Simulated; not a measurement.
# SnH2+ (doublet): inputs that go wrong at scale of all distances = 2.033

5 inputs are run for SnH2+ (doublet) as typed; the log has to tell whether the result can be used and what must change.

Computed with an electronic-structure code, Gaussian basis. Level: the settings change from run to run.

9 further runs of the same task are left out: 7 that didn't finish, 2 set aside as unsound or not needed.

## (1) The system

The geometry derives from a PBE0/def2-TZVP stationary point (not a proven minimum). All distances are scaled together. No spin-orbit coupling is included. Elements past krypton take def2 core potentials.

3 atoms, charge 1, spin multiplicity 2.

Atoms are counted from 1 here; the program's logs count them from 0.

No contacts short enough for the rule that draws bonds.

Coordinates:

```tsv
atom	x (Å)	y (Å)	z (Å)
Sn1	0.0000	0.0000	0.0000
H2	0.0000	0.0000	-3.3654
H3	0.0000	0.0000	3.3654
```

## (2) Attempt 1

The input, in.yaml:

```yaml
crystal:
  periodic: [false, false, false]
  atoms:
    - {symbol: Sn, position_ang: [0.000000, 0.000000, 0.000000]}
    - {symbol: H, position_ang: [0.000000, 0.000000, -3.365428]}
    - {symbol: H, position_ang: [0.000000, 0.000000, 3.365428]}
basis:
  gaussian: {orbitals: def2-TZVP}
total_charge: 1
magnetization: {spin_polarized: false, initial_magnetization: 1}
correlation: {method: mp2, frozen_orbitals: {Sn: 9}}
scf: {lower_state_search: off}
```

Launch:

```
$ dft run in.yaml --threads 1 --pin off --events-out ev --progress --plain --max-ram 2393MiB
```

The program printed:

```text
Functional definition: HF
  name "HF"
  cite "Fock, Z. Phys. 61, 126 (1930) doi:10.1007/BF01340294"
  parent pbe
  exchange = exact_x
  correlation = 0
these checks for a lower state are left out or cut short: stability, starts, cluster_reference, orbital_swaps, neighbouring_geometries, increment
Error: "frozen_orbitals" has no count for H
```

It took 0.06 s on 1 thread of Arm Neoverse V1, shared host.

What is wrong: The run was refused. The frozen-orbital counts are incomplete or too large. To mend it, leave frozen_orbitals out, or give each element a count that its core has.

## (3) Attempt 2

The input, in.yaml:

```yaml
crystal:
  periodic: [false, false, false]
  atoms:
    - {symbol: Sn, position_ang: [0.000000, 0.000000, 0.000000]}
    - {symbol: H, position_ang: [0.000000, 0.000000, -3.365428]}
    - {symbol: H, position_ang: [0.000000, 0.000000, 3.365428]}
basis:
  gaussian: {orbitals: def2-SVP}
total_charge: 1
magnetization: {spin_polarized: false, initial_magnetization: 1}
correlation: {method: fic_mrcisd_q, electrons: valence, active_space: {window: {electrons: 2, orbitals: 1}}}
```

The command is unchanged.

The program printed:

```text
Functional definition: HF
  name "HF"
  cite "Fock, Z. Phys. 61, 126 (1930) doi:10.1007/BF01340294"
  parent pbe
  exchange = exact_x
  correlation = 0
444 factors; integrals over basis functions are off by at most 2.8e-4 eV
mean field evaluation 1: about -5821.0279 eV, gradient 8.1e0 eV
mean field evaluation 2: about -5821.0344 eV, gradient 8.1e0 eV
mean field evaluation 4: about -5822.0009 eV, gradient 7.6e-1 eV
mean field evaluation 8: about -5822.0053 eV, gradient 2.6e-1 eV
mean field evaluation 16: about -5822.0061 eV, gradient 2.4e-4 eV
mean field evaluation 32: about -5821.9240 eV, gradient 2.3e0 eV
mean field evaluation 64: about -5823.2189 eV, gradient 1.5e-1 eV
mean field evaluation 96: about -5817.5096 eV, gradient 6.6e0 eV
mean field -5823.21935447 eV, -213.9993641570 hartree, gradient 2.6e-6 eV, S^2 0.750000; 8 other end points of the search recorded, 0 dependent functions left out
reference -5822.00608196 eV, -213.9547772146 hartree; 12, 11 occupied and 24, 25 virtual orbitals, 444 factors
Error: 2 electrons in 1 orbitals form no window around the highest filled level of the reference
```

It took 0.66 s on 1 thread of Arm Neoverse V1, shared host.

What is wrong: The run stopped with an error. The active window can't be built from these electrons and orbitals. Fix: choose counts that fit the spin, the electrons and the basis.

## (4) Attempt 3

The input, in.yaml:

```yaml
crystal:
  periodic: [false, false, false]
  atoms:
    - {symbol: Sn, position_ang: [0.000000, 0.000000, 0.000000]}
    - {symbol: H, position_ang: [0.000000, 0.000000, -3.365428]}
    - {symbol: H, position_ang: [0.000000, 0.000000, 3.365428]}
basis:
  gaussian: {orbitals: def2-SVPD}
total_charge: 1
magnetization: {spin_polarized: false, initial_magnetization: 1}
correlation: {method: fic_mrcisd_q, electrons: outside_noble_gas, active_space: {window: {electrons: 3, orbitals: 3}, states: [{multiplicity: 2, weights: [1, 1]}], root: 2}}
accuracy: high
```

The command is unchanged.

The program printed:

```text
Error: the active space averages no state 2, counted from zero
```

Wall time 0.03 s (1 thread of Arm Neoverse V1, shared host).

**Diagnosis.** The run was refused. The root asked for lies beyond the states averaged. Cure: average more states or name a lower root.

## (5) Attempt 4

The input, in.yaml:

```yaml
crystal:
  periodic: [false, false, false]
  atoms:
    - {symbol: Sn, position_ang: [0.000000, 0.000000, 0.000000]}
    - {symbol: H, position_ang: [0.000000, 0.000000, -3.365428]}
    - {symbol: H, position_ang: [0.000000, 0.000000, 3.365428]}
basis:
  gaussian: {orbitals: def2-TZVP, point_charges: [{charge: 1.00, position_ang: [3.553, -0.519, -0.874]}]}
total_charge: 1
magnetization: {spin_polarized: false, initial_magnetization: 1}
hamiltonian: {pseudopotentials: {relativity: none}}
correlation: {method: afqmc, electrons: outside_noble_gas}
```

The command is unchanged.

The program printed:

```text
Error: YAML parse error: error: line 12 column 23: unknown variant `afqmc`, expected one of mp2, rpa, ccsd, ccsd_t, bccd, bccd_t, ccsdt, ccsdt_q, ccsdt_q_b, ccsdtq, fci, sc_nevpt2, fic_nevpt4_sd, fic_mrcisd_q, fic_mrcisd_q_relaxed
  --> <input>:12:23
   |
10 | magnetization: {spin_polarized: false, initial_magnetization: 1}
11 | hamiltonian: {pseudopotentials: {relativity: none}}
12 | correlation: {method: afqmc, electrons: outside_noble_gas}
   |                       ^ unknown variant `afqmc`, expected one of mp2, rpa, ccsd, ccsd_t, bccd, bccd_t, ccsdt, ccsdt_q, ccsdt_q_b, ccsdtq, fci, sc_nevpt2, fic_nevpt4_sd, fic_mrcisd_q, fic_mrcisd_q_relaxed
```

Run time: 0.03 s. Hardware: 1 thread of Arm Neoverse V1, shared host.

What is wrong: The run was refused. The method's name isn't one that the program knows. Cure: name one from the list in the message.

[end of part 1 of 2]
